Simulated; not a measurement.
# InP3: candidate structures, part 2 of 4

2 trial structures of InP3 are relaxed, then compared.

DFT PBE, scalar-relativistic, plane waves, PAW. The steps go on from the part before.

## (4) Changing settings: mp_grid.grid [4, 4, 4]

The input, input.yaml:

```yaml
crystal:
  lattice:
    - [3.7613147623, 2.1715960905, 3.3945261609]
    - [-3.7613147623, 2.1715960905, 3.3945261609]
    - [0.0, -4.3431921811, 3.3945261609]
  atoms:
    - { symbol: In, position: [0.2711828412, 0.2711828412, 0.2711828412] }
    - { symbol: In, position: [0.7288171588, 0.7288171588, 0.7288171588] }
    - { symbol: P, position: [0.7980303179, 0.2430449496, 0.7980303179] }
    - { symbol: P, position: [0.7980303179, 0.7980303179, 0.2430449496] }
    - { symbol: P, position: [0.2430449496, 0.7980303179, 0.7980303179] }
    - { symbol: P, position: [0.2019696821, 0.7569550504, 0.2019696821] }
    - { symbol: P, position: [0.7569550504, 0.2019696821, 0.2019696821] }
    - { symbol: P, position: [0.2019696821, 0.2019696821, 0.7569550504] }
basis:
  ecutwfc: 420
kpoints:
  mp_grid: { grid: [4, 4, 4] }
hamiltonian:
  xc: pbe
scf:
  occupations: { method: gaussian, width: 0.1 }
output:
  forces: true
  eigenvalues: true
  stress: true
```

Command:

```sh
dft run input.yaml --threads 1 --pin off --max-ram 2560MiB --backend cpu --events-out ev --progress --plain --runs-dir out
```

What it wrote, cut to the lines that bear on the results:

```text
Warning: RAYON_NUM_THREADS=1 ignored (pool sized by the plan → 1); use --threads N
[...]
Pseudopotentials: kind: paw
Pseudopotential: In, paw, valence charge 13, recommended cutoff 420 eV (normal), In.paw
Pseudopotential: P, paw, valence charge 5, recommended cutoff 420 eV (normal), P.paw
Functional definition: PBE
[...]
Crystal: 8 atoms, lattice volume = 166.360 Å³
[...]
  atom   5  P      0.02848299     0.01644466     0.03689299
  atom   6  P      0.02848299    -0.01644466    -0.03689299
  atom   7  P     -0.02848299    -0.01644466    -0.03689299
  atom   8  P     -0.00000000     0.03288932    -0.03689299
[...]
--- Stress (GPa, compression-positive) ---
       -0.008095       0.000000      -0.000000
        0.000000      -0.008095      -0.000000
        0.000000      -0.000000       0.093715
  P = ⅓ Tr σ = 0.0258 GPa (0.258 kbar)
--- Band table (eV; the first three rows and the last of 13) ---
[...]
```

It took 2.7 s on 1 thread of Intel Xeon 6975P-C (Granite Rapids), shared host; peak memory 0.42 GiB.

| run | ending | energy change | pressure (GPa) | gap (eV) | force (eV/Å) | cycles | time |
| --- | --- | --- | --- | --- | --- | --- | --- |
| step 3 | converged | 0 | 0.0 | 0.00 | 0.01 | - | 35 s |
| variant | converged | +6.4 meV/atom | 0.0 | 0.00 | 0.06 | 7 | 2.7 s |

Changing the k-point mesh moves the energy by +6.4 meV/atom, and the largest force goes from 0.01 to 0.06 eV/Å. Sampling errors of the energy have no fixed sign. These settings are too coarse to quote as the system's properties.

## (5) Candidate B: Cu3Au (L1_2) type (Pm-3m, No. 221)

Symmetry: Pm-3m, No. 221, cubic system. Conventional cell: a = 4.279 Å, b = 4.279 Å, c = 4.279 Å, α = 90.00°, β = 90.00°, γ = 90.00°. Around In (site symmetry m-3m) lie 12 P at 3.03 Å. P (site symmetry 4/mmm) is surrounded by 4 In at 3.03 Å and 8 P at 3.03 Å.

```
CELL_PARAMETERS angstrom
4.27896 0.00000 0.00000
0.00000 4.27896 0.00000
0.00000 0.00000 4.27896
ATOMIC_POSITIONS crystal
In 0.00000 0.00000 0.00000
P 0.00000 0.50000 0.50000
P 0.50000 0.00000 0.50000
P 0.50000 0.50000 0.00000
```

## (6) Quick check of gap, pressure and forces (candidate B)

The input, input.yaml:

```yaml
crystal:
  lattice:
    - [4.278960514, 0.0, 0.0]
    - [0.0, 4.278960514, 0.0]
    - [0.0, 0.0, 4.278960514]
  atoms:
    - { symbol: In, position: [0.0, 0.0, 0.0] }
    - { symbol: P, position: [0.0, 0.5, 0.5] }
    - { symbol: P, position: [0.5, 0.0, 0.5] }
    - { symbol: P, position: [0.5, 0.5, 0.0] }
basis:
  ecutwfc: 420
kpoints:
  mp_grid: { grid: [4, 4, 4] }
hamiltonian:
  xc: pbe
scf:
  occupations: { method: gaussian, width: 0.1 }
  lower_state_search: "off"
output:
  forces: true
  stress: true
  eigenvalues: true
```

Command:

```sh
dft run input.yaml --threads 1 --pin off --max-ram 2560MiB --backend cpu --events-out ev --progress --plain --runs-dir out
```

What it wrote, cut to the lines that bear on the results:

```text
Warning: RAYON_NUM_THREADS=1 ignored (pool sized by the plan → 1); use --threads N
[...]
[... 4 set-up lines as earlier in the session ...]
[...]
Crystal: 4 atoms, lattice volume = 78.346 Å³
[...]
  atom   4  P      0.00000000    -0.00000000     0.00000000
[...]
--- Stress (GPa, compression-positive) ---
       -4.688679      -0.000000      -0.000000
        0.000000      -4.688679       0.000000
        0.000000       0.000000      -4.688679
  P = ⅓ Tr σ = -4.6887 GPa (-46.887 kbar)
--- Band table (eV; the first three rows and the last of 10) ---
  k-point 0: bands = ["-5.4361", "-5.4361", "-5.3688", "-5.3688", "-5.3688", "-4.4180", "0.9483", "0.9483", "4.2883", "4.2883", "4.2883", "6.2001", "9.0832", "9.0832", "9.0832", "10.9785", "10.9785", "10.9785"]
[...]
```

It took 0.65 s on 1 thread of Intel Xeon 6975P-C (Granite Rapids), shared host; peak memory 0.33 GiB.

The probe gives pressure -4.7 GPa, largest force 0.00 eV/Å, gap on this mesh none (metal). Stress or forces are large, so a loose relaxation on a coarse mesh comes first.

(Part 2 of 4 ends here.)
